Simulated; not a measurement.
# C4H8O3: single points with varied inputs

How do the results and run time of C4H8O3 respond when the settings are drawn wide?

Computed with an electronic-structure code, Gaussian basis. Level: the settings change from run to run.

**1. The molecule**

An earlier PBE0-D4 in a triple-zeta def2 set relaxation fixed the geometry.

SMILES `COC1OCCO1`, 15 atoms, charge 0, spin multiplicity 1.

Atoms are counted from 1 here; the program's logs count them from 0.

Bond lengths: C1–O2 1.408 Å, C1–H8 1.089 Å, C1–H9 1.098 Å, C1–H10 1.094 Å, O2–C3 1.391 Å, C3–O4 1.394 Å, C3–O7 1.375 Å, C3–H11 1.096 Å, O4–C5 1.420 Å, C5–C6 1.536 Å, C5–H12 1.091 Å, C5–H13 1.093 Å, C6–O7 1.420 Å, C6–H14 1.090 Å, C6–H15 1.093 Å. Angles: O2–C1–H8 107.0°, O2–C1–H9 111.1°, O2–C1–H10 111.6°, H8–C1–H9 108.8°, H8–C1–H10 109.5°, H9–C1–H10 108.7°, C1–O2–C3 113.1°, O2–C3–O4 112.0°, O2–C3–O7 108.3°, O2–C3–H11 110.9°, O4–C3–O7 107.0°, O4–C3–H11 108.3°, O7–C3–H11 110.3°, C3–O4–C5 106.5°, O4–C5–C6 104.1°, O4–C5–H12 107.9°, O4–C5–H13 110.7°, C6–C5–H12 113.2° and more.

**2. wPBEh/6-31G**

Options: unrestricted orbitals, atoms shaken by 0.03 Å, the search for lower states set to light.

Input file in.yaml:

```yaml
crystal:
  periodic: [false, false, false]
  atoms:
    - {symbol: C, position_ang: [0.484233, -1.467761, 1.713334]}
    - {symbol: O, position_ang: [-0.205807, -1.179681, 0.459776]}
    - {symbol: C, position_ang: [0.634157, -0.513457, -0.381539]}
    - {symbol: O, position_ang: [0.783914, 0.836321, 0.006758]}
    - {symbol: C, position_ang: [-0.285108, 1.618247, -0.416845]}
    - {symbol: C, position_ang: [-0.939039, 0.722723, -1.473491]}
    - {symbol: O, position_ang: [-0.065705, -0.418716, -1.592674]}
    - {symbol: H, position_ang: [-0.204322, -2.058184, 2.307540]}
    - {symbol: H, position_ang: [1.413605, -1.962407, 1.619241]}
    - {symbol: H, position_ang: [0.604950, -0.495852, 2.203095]}
    - {symbol: H, position_ang: [1.613301, -0.966880, -0.535961]}
    - {symbol: H, position_ang: [0.119993, 2.539409, -0.822288]}
    - {symbol: H, position_ang: [-0.968830, 1.778372, 0.455668]}
    - {symbol: H, position_ang: [-0.944721, 1.192090, -2.475902]}
    - {symbol: H, position_ang: [-1.943751, 0.325091, -1.199637]}
basis:
  gaussian: {orbitals: 6-31G}
magnetization: {spin_polarized: true, initial_magnetization: 0}
hamiltonian: {xc: {name: wPBEh}}
scf: {lower_state_search: light}
output: {forces: true}
```

The run is started by

```sh
$ dft run in.yaml --threads 2 --pin off --events-out ev --progress --plain --max-ram 22528MiB --backend cpu
```

The log of the run, cut to the lines that bear on the results:

```text
Functional definition: wPBEh
  name "wPBEh"
  cite "Heyd, Scuseria & Ernzerhof, J. Chem. Phys. 118, 8207 (2003) doi:10.1063/1.1564060"
  cite "Krukau, Vydrov, Izmaylov & Scuseria, J. Chem. Phys. 125, 224106 (2006) doi:10.1063/1.2404663"
  cite "Heyd & Scuseria, J. Chem. Phys. 120, 7274 (2004) doi:10.1063/1.1668634"
  cite "Ernzerhof & Perdew, J. Chem. Phys. 109, 3313 (1998) doi:10.1063/1.476928"
  cite "Perdew, Burke & Ernzerhof, Phys. Rev. Lett. 77, 3865 (1996) doi:10.1103/PhysRevLett.77.3865"
  parent pbe
[...]
989 factors; integrals over basis functions are off by at most 1.9e-4 eV
134 factors; integrals over basis functions are off by at most 2.2e-7 eV
[...]
mean field -10403.96275300 eV, -382.3385791135 hartree, gradient 9.0e-6 eV, S^2 0.000000; 0 other end points of the search recorded, 0 dependent functions left out
[...]
reference -10403.96277558 eV, -382.3385799431 hartree; 28, 28 occupied and 51, 51 virtual orbitals, 989 factors
Total energy: -10403.96277558 eV, -382.3385799431 hartree
Atom 0 at     0.484233    -1.467761     1.713334 Å, force    -2.091028     1.295541     0.847501 eV/Å
Atom 1 at    -0.205807    -1.179681     0.459776 Å, force     0.198073    -1.714242     1.612204 eV/Å
Atom 2 at     0.634157    -0.513457    -0.381539 Å, force    -0.344804     0.919655    -1.760617 eV/Å
Atom 3 at     0.783914     0.836321     0.006758 Å, force     3.126791    -0.298318     1.657586 eV/Å
Atom 4 at    -0.285108     1.618247    -0.416845 Å, force    -1.936165     0.116605     0.436798 eV/Å
Atom 5 at    -0.939039     0.722723    -1.473491 Å, force    -1.323528     0.037936    -1.216056 eV/Å
Atom 6 at    -0.065705    -0.418716    -1.592674 Å, force     0.492106    -0.445043    -1.113417 eV/Å
Atom 7 at    -0.204322    -2.058184     2.307540 Å, force    -0.062517    -0.230453     0.023899 eV/Å
Atom 8 at     1.413605    -1.962407     1.619241 Å, force     1.164797    -0.653545    -0.507649 eV/Å
Atom 9 at     0.604950    -0.495852     2.203095 Å, force     0.372289    -0.156011     0.255626 eV/Å
Atom 10 at     1.613301    -0.966880    -0.535961 Å, force     0.026743     0.012969     0.160280 eV/Å
Atom 11 at     0.119993     2.539409    -0.822288 Å, force    -0.170689     0.311516     0.072346 eV/Å
Atom 12 at    -0.968830     1.778372     0.455668 Å, force     0.351254     0.351460    -0.804825 eV/Å
Atom 13 at    -0.944721     1.192090    -2.475902 Å, force    -0.317201    -0.214025     0.474655 eV/Å
Atom 14 at    -1.943751     0.325091    -1.199637 Å, force     0.513879     0.665955    -0.138329 eV/Å
Dipole moment:    -0.023816     0.210089     0.283492 e Å
```

Run time: 4.2 s. Hardware: 2 threads of AMD EPYC 7R13, shared host.

Largest force 3.552 eV/Å, dipole 1.70 D, ⟨S²⟩ 0.000.

**3. CAM-B3LYP/def2-SVPD**

This run has unrestricted orbitals, density fitting with def2-universal-jkfit, finite nuclei, D3(BJ) with three-body dispersion.

Input file in.yaml:

```yaml
crystal:
  periodic: [false, false, false]
  atoms:
    - {symbol: C, position_ang: [0.466009, -1.427494, 1.735019]}
    - {symbol: O, position_ang: [-0.169650, -1.204268, 0.498149]}
    - {symbol: C, position_ang: [0.611447, -0.476472, -0.394228]}
    - {symbol: O, position_ang: [0.813469, 0.833617, 0.037234]}
    - {symbol: C, position_ang: [-0.309130, 1.581776, -0.406531]}
    - {symbol: C, position_ang: [-0.942461, 0.699076, -1.492646]}
    - {symbol: O, position_ang: [-0.056655, -0.406013, -1.594335]}
    - {symbol: H, position_ang: [-0.198704, -2.055788, 2.326337]}
    - {symbol: H, position_ang: [1.421771, -1.951093, 1.599985]}
    - {symbol: H, position_ang: [0.651459, -0.489783, 2.267894]}
    - {symbol: H, position_ang: [1.591117, -0.949354, -0.531370]}
    - {symbol: H, position_ang: [0.053881, 2.537415, -0.787962]}
    - {symbol: H, position_ang: [-1.001270, 1.765918, 0.419557]}
    - {symbol: H, position_ang: [-0.989166, 1.182115, -2.469071]}
    - {symbol: H, position_ang: [-1.942106, 0.360349, -1.208041]}
basis:
  gaussian: {orbitals: def2-SVPD, fitting: {mean_field: def2-universal-jkfit}, nuclear_model: gaussian}
magnetization: {spin_polarized: true, initial_magnetization: 0}
hamiltonian: {xc: {name: CAM-B3LYP}, dispersion: d3bjatm}
output: {forces: true}
```

Same command.

The log of the run, cut to the lines that bear on the results:

```text
Functional definition: CAM-B3LYP
  name "CAM-B3LYP"
  cite "Yanai, Tew & Handy, Chem. Phys. Lett. 393, 51 (2004) doi:10.1016/j.cplett.2004.06.011"
  cite "Iikura, Tsuneda, Yanai & Hirao, J. Chem. Phys. 115, 3540 (2001) doi:10.1063/1.1383587"
  cite "Becke, Phys. Rev. A 38, 3098 (1988) doi:10.1103/PhysRevA.38.3098"
  cite "Lee, Yang & Parr, Phys. Rev. B 37, 785 (1988) doi:10.1103/PhysRevB.37.785"
  cite "Vosko, Wilk & Nusair, Can. J. Phys. 58, 1200 (1980) doi:10.1139/p80-159"
[...]
  # Exact exchange under (alpha + beta erf(omega r))/r, Becke's under what is left of 1/r.
[...]
675 factors; integrals over basis functions are off by at most 2.4e-1 eV
675 factors; integrals over basis functions are off by at most 1.0e-5 eV
[...]
mean field -10407.53852826 eV, -382.4699864307 hartree, gradient 4.0e-5 eV, S^2 0.000000; 0 other end points of the search recorded, 0 dependent functions left out
[...]
Atom 5 at    -0.942461     0.699076    -1.492646 Å, force     0.023520    -0.005003    -0.087235 eV/Å
Atom 6 at    -0.056655    -0.406013    -1.594335 Å, force    -0.009239     0.087630     0.040880 eV/Å
Atom 7 at    -0.198704    -2.055788     2.326337 Å, force    -0.117293    -0.109459     0.112140 eV/Å
Atom 8 at     1.421771    -1.951093     1.599985 Å, force     0.136621    -0.079890    -0.058778 eV/Å
Atom 9 at     0.651459    -0.489783     2.267894 Å, force     0.012383     0.173700     0.060216 eV/Å
Atom 10 at     1.591117    -0.949354    -0.531370 Å, force     0.118491    -0.064989    -0.011685 eV/Å
Atom 11 at     0.053881     2.537415    -0.787962 Å, force     0.054218     0.158727    -0.057936 eV/Å
Atom 12 at    -1.001270     1.765918     0.419557 Å, force    -0.091832     0.020705     0.150882 eV/Å
Atom 13 at    -0.989166     1.182115    -2.469071 Å, force    -0.017022     0.077880    -0.157330 eV/Å
Atom 14 at    -1.942106     0.360349    -1.208041 Å, force    -0.152639    -0.081289     0.045982 eV/Å
Dipole moment:    -0.092225     0.236966     0.170296 e Å
```

Run time: 9.5 s. Hardware: 2 threads of AMD EPYC 7R13, shared host; peak memory 0.87 GiB.

Largest force 0.243 eV/Å, dipole 1.47 D, ⟨S²⟩ 0.000.

**4. LC-wPBE/6-31G**

Options: multiplicity 3, density fitting with def2-universal-jkfit, the search for lower states set to light.

in.yaml, as its differences from that of step 3:

```diff
@@ -19,5 +19,6 @@
 basis:
-  gaussian: {orbitals: def2-SVPD, fitting: {mean_field: def2-universal-jkfit}, nuclear_model: gaussian}
-magnetization: {spin_polarized: true, initial_magnetization: 0}
-hamiltonian: {xc: {name: CAM-B3LYP}, dispersion: d3bjatm}
+  gaussian: {orbitals: 6-31G, fitting: {mean_field: def2-universal-jkfit}}
+magnetization: {spin_polarized: true, initial_magnetization: 2}
+hamiltonian: {xc: {name: LC-wPBE}}
+scf: {lower_state_search: light}
 output: {forces: true}
```

Launched as before.

The log of the run:

```text
Functional definition: LC-wPBE
  name "LC-wPBE"
  cite "Vydrov & Scuseria, J. Chem. Phys. 125, 234109 (2006) doi:10.1063/1.2409292"
  cite "Heyd & Scuseria, J. Chem. Phys. 120, 7274 (2004) doi:10.1063/1.1668634"
  cite "Ernzerhof & Perdew, J. Chem. Phys. 109, 3313 (1998) doi:10.1063/1.476928"
  cite "Perdew, Burke & Ernzerhof, Phys. Rev. Lett. 77, 3865 (1996) doi:10.1103/PhysRevLett.77.3865"
  parent pbe
  parameter omega = 0.4/bohr
  exchange = pbe_x_sr(omega) + exact_x_lr(omega)
  correlation = pbe_c
675 factors; integrals over basis functions are off by at most 4.2e-2 eV
675 factors; integrals over basis functions are off by at most 4.8e-7 eV
mean field evaluation 1: about -10395.3135 eV, gradient 3.2e1 eV
mean field evaluation 2: about -10396.4248 eV, gradient 3.1e1 eV
mean field evaluation 4: about -10399.7261 eV, gradient 2.0e0 eV
mean field evaluation 8: about -10399.7949 eV, gradient 3.5e-1 eV
mean field evaluation 16: about -10399.8036 eV, gradient 3.7e-2 eV
mean field evaluation 32: about -10399.8640 eV, gradient 2.8e-2 eV
mean field -10399.86371012 eV, -382.1879420661 hartree, gradient 1.7e-5 eV, S^2 2.005352; 4 other end points of the search recorded, 0 dependent functions left out
the calculation of the forces begins
reference -10399.86371012 eV, -382.1879420662 hartree; 29, 27 occupied and 50, 52 virtual orbitals, 675 factors
Total energy: -10399.86371012 eV, -382.1879420662 hartree
Atom 0 at     0.466009    -1.427494     1.735019 Å, force     0.599081    -0.406874     1.328773 eV/Å
Atom 1 at    -0.169650    -1.204268     0.498149 Å, force    -1.003304    -0.133683    -1.036003 eV/Å
Atom 2 at     0.611447    -0.476472    -0.394228 Å, force     2.713126    -0.797521     2.128463 eV/Å
Atom 3 at     0.813469     0.833617     0.037234 Å, force     3.201481    -0.964385     1.223601 eV/Å
Atom 4 at    -0.309130     1.581776    -0.406531 Å, force    -4.608335     0.170110    -2.623760 eV/Å
Atom 5 at    -0.942461     0.699076    -1.492646 Å, force    -5.140598    10.797587     2.382502 eV/Å
Atom 6 at    -0.056655    -0.406013    -1.594335 Å, force     3.711256    -7.192319    -2.583616 eV/Å
Atom 7 at    -0.198704    -2.055788     2.326337 Å, force     0.002233     0.034165    -0.069295 eV/Å
Atom 8 at     1.421771    -1.951093     1.599985 Å, force    -0.035786     0.019060     0.013668 eV/Å
Atom 9 at     0.651459    -0.489783     2.267894 Å, force    -0.031442    -0.035145    -0.103852 eV/Å
Atom 10 at     1.591117    -0.949354    -0.531370 Å, force    -0.024312     0.002246     0.082731 eV/Å
Atom 11 at     0.053881     2.537415    -0.787962 Å, force     0.433700     0.030884    -0.276774 eV/Å
Atom 12 at    -1.001270     1.765918     0.419557 Å, force     0.117282    -0.200534     0.325988 eV/Å
Atom 13 at    -0.989166     1.182115    -2.469071 Å, force     0.270532    -0.542491    -0.738023 eV/Å
Atom 14 at    -1.942106     0.360349    -1.208041 Å, force    -0.204914    -0.781102    -0.054402 eV/Å
Dipole moment:     0.093271    -0.171624     0.225115 e Å
```

Run time: 11 s. Hardware: 2 threads of AMD EPYC 7R13, shared host.

Largest force 12.194 eV/Å, dipole 1.43 D, ⟨S²⟩ 2.005.

**5. revPBE0/aug-cc-pVDZ**

Set apart from the defaults: coordinates scaled by 1.05.

Input file in.yaml:

```yaml
crystal:
  periodic: [false, false, false]
  atoms:
    - {symbol: C, position_ang: [0.489310, -1.498869, 1.821769]}
    - {symbol: O, position_ang: [-0.178133, -1.264482, 0.523056]}
    - {symbol: C, position_ang: [0.642019, -0.500296, -0.413939]}
    - {symbol: O, position_ang: [0.854143, 0.875298, 0.039096]}
    - {symbol: C, position_ang: [-0.324586, 1.660865, -0.426858]}
    - {symbol: C, position_ang: [-0.989584, 0.734029, -1.567278]}
    - {symbol: O, position_ang: [-0.059488, -0.426314, -1.674051]}
    - {symbol: H, position_ang: [-0.208640, -2.158577, 2.442654]}
    - {symbol: H, position_ang: [1.492860, -2.048647, 1.679984]}
    - {symbol: H, position_ang: [0.684032, -0.514272, 2.381288]}
    - {symbol: H, position_ang: [1.670673, -0.996822, -0.557939]}
    - {symbol: H, position_ang: [0.056575, 2.664285, -0.827360]}
    - {symbol: H, position_ang: [-1.051334, 1.854214, 0.440535]}
    - {symbol: H, position_ang: [-1.038624, 1.241221, -2.592525]}
    - {symbol: H, position_ang: [-2.039211, 0.378366, -1.268443]}
basis:
  gaussian: {orbitals: aug-cc-pVDZ}
hamiltonian: {xc: {name: revPBE0}}
```

Same command.

The log of the run, cut to the lines that bear on the results:

```text
Functional definition: revPBE0
  name "revPBE0"
  cite "Zhang & Yang, Phys. Rev. Lett. 80, 890 (1998) doi:10.1103/PhysRevLett.80.890"
  cite "Adamo & Barone, J. Chem. Phys. 110, 6158 (1999) doi:10.1063/1.478522"
  cite "Perdew, Burke & Ernzerhof, Phys. Rev. Lett. 77, 3865 (1996) doi:10.1103/PhysRevLett.77.3865"
[...]
1982 factors; their error is unknown
[...]
mean field -10414.65230048 eV, -382.7314127379 hartree, gradient 5.4e-5 eV, S^2 0.000000; 0 other end points of the search recorded, 0 dependent functions left out
reference -10414.65237672 eV, -382.7314155397 hartree; 28, 28 occupied and 205, 205 virtual orbitals, 1982 factors
Total energy: -10414.65237672 eV, -382.7314155397 hartree
```

Wall time 6.5 s (2 threads of AMD EPYC 7R13, shared host).

**6. SPW92/def2-TZVPD**

Options: coordinates scaled by 0.92, density fitting with cc-pVTZ-jkfit, a point charge of 0.50 e beside it.

Input file in.yaml:

```yaml
crystal:
  periodic: [false, false, false]
  atoms:
    - {symbol: C, position_ang: [0.428729, -1.313295, 1.596217]}
    - {symbol: O, position_ang: [-0.156078, -1.107927, 0.458297]}
    - {symbol: C, position_ang: [0.562531, -0.438355, -0.362690]}
    - {symbol: O, position_ang: [0.748392, 0.766928, 0.034256]}
    - {symbol: C, position_ang: [-0.284399, 1.455234, -0.374009]}
    - {symbol: C, position_ang: [-0.867064, 0.643150, -1.373234]}
    - {symbol: O, position_ang: [-0.052123, -0.373532, -1.466788]}
    - {symbol: H, position_ang: [-0.182808, -1.891325, 2.140230]}
    - {symbol: H, position_ang: [1.308030, -1.795005, 1.471986]}
    - {symbol: H, position_ang: [0.599343, -0.450600, 2.086462]}
    - {symbol: H, position_ang: [1.463828, -0.873406, -0.488861]}
    - {symbol: H, position_ang: [0.049571, 2.334422, -0.724925]}
    - {symbol: H, position_ang: [-0.921168, 1.624645, 0.385993]}
    - {symbol: H, position_ang: [-0.910032, 1.087546, -2.271546]}
    - {symbol: H, position_ang: [-1.786737, 0.331521, -1.111398]}
basis:
  gaussian: {orbitals: def2-TZVPD, fitting: {mean_field: cc-pVTZ-jkfit}, point_charges: [{charge: 0.50, position_ang: [5.697, 0.179, -0.047]}]}
hamiltonian: {xc: {name: SPW92}}
output: {forces: true}
```

The run is started by

```sh
$ dft run in.yaml --threads 2 --pin off --events-out ev --progress --plain --max-ram 22528MiB --backend cuda --devices 0, --max-vram 18GiB
```

The log of the run, cut to the lines that bear on the results:

```text
Functional definition: SPW92
  name "SPW92"
  cite "Dirac, Proc. Camb. Phil. Soc. 26, 376 (1930) doi:10.1017/S0305004100016108"
  cite "Slater, Phys. Rev. 81, 385 (1951) doi:10.1103/PhysRev.81.385"
  cite "Perdew & Wang, Phys. Rev. B 45, 13244 (1992) doi:10.1103/PhysRevB.45.13244"
[...]
793 factors; integrals over basis functions are off by at most 6.6e-1 eV
[...]
mean field -10336.30271370 eV, -379.8521185307 hartree, gradient 5.7e-5 eV, S^2 0.000000; 0 other end points of the search recorded, 0 dependent functions left out
[...]
reference -10336.30276567 eV, -379.8521204406 hartree; 28, 28 occupied and 312, 312 virtual orbitals, 793 factors
Total energy: -10336.30276567 eV, -379.8521204406 hartree
Atom 0 at     0.428729    -1.313295     1.596217 Å, force    -0.068803    -0.284258     0.867829 eV/Å
[...]
Atom 5 at    -0.867064     0.643150    -1.373234 Å, force    -1.374128     0.834058    -0.734532 eV/Å
Atom 6 at    -0.052123    -0.373532    -1.466788 Å, force     0.492093    -3.624056    -6.158033 eV/Å
Atom 7 at    -0.182808    -1.891325     2.140230 Å, force    -2.324762    -2.433134     2.593814 eV/Å
Atom 8 at     1.308030    -1.795005     1.471986 Å, force     3.681857    -2.017233    -0.344873 eV/Å
Atom 9 at     0.599343    -0.450600     2.086462 Å, force     0.801924     3.514624     2.257105 eV/Å
Atom 10 at     1.463828    -0.873406    -0.488861 Å, force     4.091208    -2.105558    -0.475696 eV/Å
Atom 11 at     0.049571     2.334422    -0.724925 Å, force     1.154667     3.859253    -1.409514 eV/Å
Atom 12 at    -0.921168     1.624645     0.385993 Å, force    -2.759591     0.929001     3.084128 eV/Å
Atom 13 at    -0.910032     1.087546    -2.271546 Å, force    -0.483681     1.983952    -3.751930 eV/Å
Atom 14 at    -1.786737     0.331521    -1.111398 Å, force    -3.994589    -1.135814     0.998969 eV/Å
Dipole moment:    -0.196622     0.187206     0.128276 e Å
```

Wall time 3 s (1 × H100 (card shared with other runs) with 2 threads of AMD EPYC 7R13, shared host); peak host memory 0.84 GiB.

Largest force 7.162 eV/Å, dipole 1.44 D.

(Part 1 of 2 ends here.)
